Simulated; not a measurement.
# BeRhSe3: one candidate of a structure search, part 2 of 2

Where does this trial cell of BeRhSe3 go when cell and atoms are let free?

DFT PBE, scalar-relativistic, plane waves, PAW. Earlier steps stand in the parts before.

### Step 4. Relaxation on the finer mesh

The end of the coarse run is made exact in the group found at a tolerance of 0.06 Å and reduced to its primitive cell. The moments had died out, so spin is switched off.

input.yaml

```yaml
crystal:
  lattice:
    - [4.8853581195, 0.0, 0.0]
    - [0.0, 4.8853581195, 0.0]
    - [0.0, 0.0, 4.8853581195]
  atoms:
    - { symbol: Be, position: [0.5, 0.5, 0.5] }
    - { symbol: Rh, position: [0.0, 0.0, 0.0] }
    - { symbol: Se, position: [0.5, 0.0, 0.0] }
    - { symbol: Se, position: [0.0, 0.5, 0.0] }
    - { symbol: Se, position: [0.0, 0.0, 0.5] }
basis:
  ecutwfc: 420
kpoints:
  mp_grid: { grid: [8, 8, 8] }
hamiltonian:
  xc: pbe
scf:
  occupations: { method: gaussian, width: 0.1 }
output:
  forces: true
  stress: true
  eigenvalues: true
relax:
  adjacent_minimum: "off"
  f_tol: 0.01
  max_steps: 80
  cell: { stress_tol: 0.05 }
```

The run is started by

```bash
dft run input.yaml --threads 1 --pin off --max-ram 2048MiB --backend cpu --events-out ev --progress --plain --runs-dir out
```

What it wrote, shortened:

```text
Warning: RAYON_NUM_THREADS=1 ignored (pool sized by the plan → 1); use --threads N
[...]
Pseudopotentials: kind: paw
Pseudopotential: Be, paw, valence charge 2, recommended cutoff 420 eV (normal), Be.paw
Pseudopotential: Rh, paw, valence charge 17, recommended cutoff 420 eV (normal), Rh.paw
Pseudopotential: Se, paw, valence charge 16, recommended cutoff 420 eV (normal), Se.paw
Functional definition: PBE
[...]
Crystal: 5 atoms, lattice volume = 116.597 Å³
Basis set: ecut = 420 eV, 2301 PW (Γ), exchange–correlation on 72×72×72 points (8 copies of the dense FFT grid, shifted against one another)
Bands: 41, of which v1, the nominal top of the filled ones, is band 34 counted from 1 (33 counted from 0)
Symmetry: 48 space group operations
Space group: Pm-3m (ITA 221), of the structure as read, at distance tolerance 4.9e-5 Å
k-points: 35 of 512
[...]
       -0.003086       0.000000       0.000000
        0.000000      -0.003086       0.000000
        0.000000       0.000000      -0.003086
  P = ⅓ Tr σ = -0.0031 GPa (-0.031 kbar)
--- Band table (eV; the first three rows and the last of 35) ---
[...]
--- Relaxed structure (3 steps of the walk, 3 accepted, 1 SCFs on fresh bases) ---
  F+E_penalty+E_count = -22898.93918746 eV   max|allowed force component| = 1.175e-30 eV/Å   (the final SCF, on the basis selected at the relaxed cell)
  cell:  # Å, volume = 115.1340 Å³
    - [4.8648319987304625, -3.6104917154056284e-34, -3.209883240645393e-35]
    - [-3.6104917154056284e-34, 4.8648319987304625, 0.0]
    - [-3.209883240645393e-35, 0.0, 4.864831998730463]
  atoms:
    - { symbol: Be, position: [0.5, 0.5, 0.5] }
    - { symbol: Rh, position: [3.20307752581583e-36, -2.0532548242440924e-36, -1.4372783769609594e-37] }
    - { symbol: Se, position: [0.5, -6.1597644727565915e-37, 6.159764472705849e-38] }
    - { symbol: Se, position: [7.3917173672135826e-37, 0.5, 3.695858683634705e-37] }
    - { symbol: Se, position: [1.9711246312704615e-36, -7.1863918848182436e-37, 0.5] }
```

Wall time 19 s (1 thread of Intel Xeon 6975P-C (Granite Rapids), shared host); peak memory 0.52 GiB.

Step by step:

```
step  E - E(step 1) (eV/cell)  largest force component (eV/Å)  pressure (GPa)  volume (Å³)
   1                   0.0000                          0.0000           -0.85       116.60
   2                  -0.0041                          0.0000            0.16       114.87
   3                  -0.0042                          0.0000            0.00       115.13
   4                  -0.0040                          0.0000            0.00       115.13
```

Step 1 is the start. Step 4 repeats the geometry before it on a plane-wave basis chosen anew for that cell, so its energy need not be comparable with the rows above.

|  | before | after | change |
| --- | --- | --- | --- |
| a (Å) | 4.885 | 4.865 | -0.4 % |
| b (Å) | 4.885 | 4.865 | -0.4 % |
| c (Å) | 4.885 | 4.865 | -0.4 % |
| volume (Å³/atom) | 23.32 | 23.03 | -1.3 % |
| shortest distance (Å) | 2.443 | 2.432 | -0.4 % |
| space group (0.01 Å) | Pm-3m | Pm-3m | same |

The run keeps the 48 symmetry operations of the start, so it could not have lowered the symmetry.

### Step 5. Changing settings: ecutwfc 200 eV, xc lda, eigensolver.kind davidson

input.yaml

```yaml
crystal:
  lattice:
    - [4.8648319987, 0.0, 0.0]
    - [0.0, 4.8648319987, 0.0]
    - [0.0, 0.0, 4.8648319987]
  atoms:
    - { symbol: Be, position: [0.5, 0.5, 0.5] }
    - { symbol: Rh, position: [0.0, 0.0, 0.0] }
    - { symbol: Se, position: [0.5, 0.0, 0.0] }
    - { symbol: Se, position: [0.0, 0.5, 0.0] }
    - { symbol: Se, position: [0.0, 0.0, 0.5] }
basis:
  ecutwfc: "200 eV"
kpoints:
  mp_grid: { grid: [8, 8, 8] }
hamiltonian:
  xc: lda
scf:
  occupations: { method: gaussian, width: 0.1 }
  eigensolver: { kind: davidson }
output:
  forces: true
  eigenvalues: true
  stress: true
```

The run is started by

```bash
dft run input.yaml --threads 1 --pin off --max-ram 2048MiB --backend cpu --events-out ev --progress --plain --runs-dir out
```

What it wrote, shortened:

```text
Warning: basis.ecutwfc = 200 eV is below the records' recommended 420 eV, and the density's cutoff is lower with it unless basis.ecutrho_ratio is high enough to keep the records' density cutoff: compare with a run at a higher cutoff
Warning: RAYON_NUM_THREADS=1 ignored (pool sized by the plan → 1); use --threads N
[...]
[... 4 set-up lines as earlier in the session ...]
Functional definition: SPW92
[...]
Crystal: 5 atoms, lattice volume = 115.134 Å³
Basis set: ecut = 200 eV, 739 PW (Γ)
Bands: 41, of which v1, the nominal top of the filled ones, is band 34 counted from 1 (33 counted from 0)
[... 2 set-up lines as earlier in the session ...]
k-points: 35 of 512
[...]
SCF iter   9: F=-22493.301922 eV  HF=-22493.301922 eV  |F-HF|=2.34e-8  |Δ(HF+E_count)|=   2.47e-8  Δρ=3.65e-6  dr2=2.92e-8  ethr=4.57e-10  ⟨swp⟩=2.6  Hψ=2679  notcnv=0
the search or the solves at the SCF's close seem to have found levels that the self-consistency loop had missed (the run counts 1). By its estimate they hold under 1e-12 electrons; where the run keeps them, the occupations were computed again with them
[...]
SCF converged after 9 iterations
Free energy (F): -22493.301922 eV
[...]
E sigma→0 (E₀):  -22493.281800 eV
Entropy (-TS):   -0.040244 eV (-8.049 meV/atom)
Fermi energy:    7.329100 eV
[...]
--- Forces (eV/Å), atoms counted from 1 ---
  atom   1  Be     0.00000000     0.00000000     0.00000000
  atom   2  Rh    -0.00000000     0.00000000     0.00000000
  atom   3  Se     0.00000000    -0.00000000     0.00000000
  atom   4  Se     0.00000000     0.00000000     0.00000000
  atom   5  Se     0.00000000     0.00000000    -0.00000000
[...]
--- Stress (GPa, compression-positive) ---
       -5.083826       0.000000       0.000000
        0.000000      -5.083826       0.000000
        0.000000       0.000000      -5.083826
  P = ⅓ Tr σ = -5.0838 GPa (-50.838 kbar)
--- Band table (eV; the first three rows and the last of 35) ---
[...]
```

It took 2.7 s on 1 thread of Intel Xeon 6975P-C (Granite Rapids), shared host; peak memory 0.39 GiB.

```csv
run,ending,energy change,pressure (GPa),gap (eV),force (eV/Å),cycles,time
step 4,converged,-,0.0,0.00,0.00,-,19 s
variant,converged,not comparable,-5.1,0.00,0.00,9,2.7 s
```

A change of functional puts the total energy on another scale; the pressure goes from 0.0 to -5.1 GPa. The cutoff changed too. The cutoff is under what these potentials recommend, as the log warns, so basis error is mixed in.

### Step 6. Results

The summary covers parts 1 to 2. Changes of volume or cell count from the first structure of part 1.

```
                              quantity                                                                      value
symmetry at the end (tolerance 0.05 Å)                                                space group Pm-3m (No. 221)
                     conventional cell  a = 4.865 Å, b = 4.865 Å, c = 4.865 Å, α = 90.00°, β = 90.00°, γ = 90.00°
                                volume                                                              23.03 Å³/atom
              energy over the elements                                                              +0.79 eV/atom
                       gap on the mesh                                                               none (metal)
```

In words: The space group Pm-3m (No. 221) is kept, and the volume per atom grows by 22.6 % from the first guess. With a positive formation energy it can't be a ground state. No finished test with a distortion of lower symmetry is shown, so the end may be a saddle point. Some metallic runs here have no spin polarisation while others do, so their energies compare only roughly. Other magnetic orders were not searched.
